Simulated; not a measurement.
# HBrCl (doublet): trial inputs and their diagnosis at distance Br1–H2 along a hydrogen transfer = 1.855 Å

1 input is run for HBrCl (doublet) as typed; the log has to tell whether the result can be used and what must change.

Computed with an electronic-structure code, Gaussian basis. Level: the settings change from run to run.

11 further runs of the same task are left out: 1 for a mislabelled method, 10 that didn't finish.

### Step 1. What is computed

The geometry derives from fragments relaxed apart (PBE0/def2-TZVP) and kept rigid, so it is no stationary point. A hydrogen atom is moved between rigid fragments. No spin-orbit coupling is included. The filled d shell of Br may be among the frozen orbitals whatever the setting's name suggests; the logs give the count.

3 atoms, charge 0, spin multiplicity 2.

Atoms are counted from 1 here; the program's logs count them from 0.

No contacts short enough for the rule that draws bonds.

### Step 2. Input 1

in.yaml reads:

```yaml
crystal:
  periodic: [false, false, false]
  atoms:
    - {symbol: Br, position_ang: [0.000000, 0.000000, -1.795333]}
    - {symbol: H, position_ang: [0.000000, 0.000000, 0.059667]}
    - {symbol: Cl, position_ang: [0.000000, 0.000000, 1.735667]}
basis:
  gaussian: {orbitals: STO-3G}
magnetization: {spin_polarized: false, initial_magnetization: 9}
hamiltonian: {xc: {name: r2SCAN}}
correlation: {method: ccsd_t, electrons: outside_noble_gas}
output: {forces: true}
```

Launch:

```bash
dft run in.yaml --threads 1 --pin off --events-out ev --progress --plain --max-ram 2393MiB
```

The program printed:

```text
Functional definition: r2SCAN
  name "r2SCAN"
  cite "Furness, Kaplan, Ning, Perdew & Sun, J. Phys. Chem. Lett. 11, 8208 (2020) doi:10.1021/acs.jpclett.0c02405"
  cite "Furness, Kaplan, Ning, Perdew & Sun, J. Phys. Chem. Lett. 11, 9248 (2020) doi:10.1021/acs.jpclett.0c03077"
  parent r2scan
  parameter k0 = 0.174
  parameter k1 = 0.065
  parameter a1 = 4.9479
  exchange = r2scan_x(k0 = k0, k1 = k1, a1 = a1)
  correlation = r2scan_c
278 factors; integrals over basis functions are off by at most 1.3e-5 eV
Error: 31 electrons of one spin do not fit in 28 independent orbitals
```

Run time: 0.3 s. Hardware: 1 thread of Intel Xeon Platinum 8488C, shared host.

Diagnosis: The run was refused. Far too many unpaired electrons are asked for. To mend it, set initial_magnetization to that of the wanted state.

### Step 3. How the runs ended

```
input           level    ended                                          cause   time
    1  CCSD(T)/STO-3G  refused  far too many unpaired electrons are asked for  0.3 s
```

1 refused.
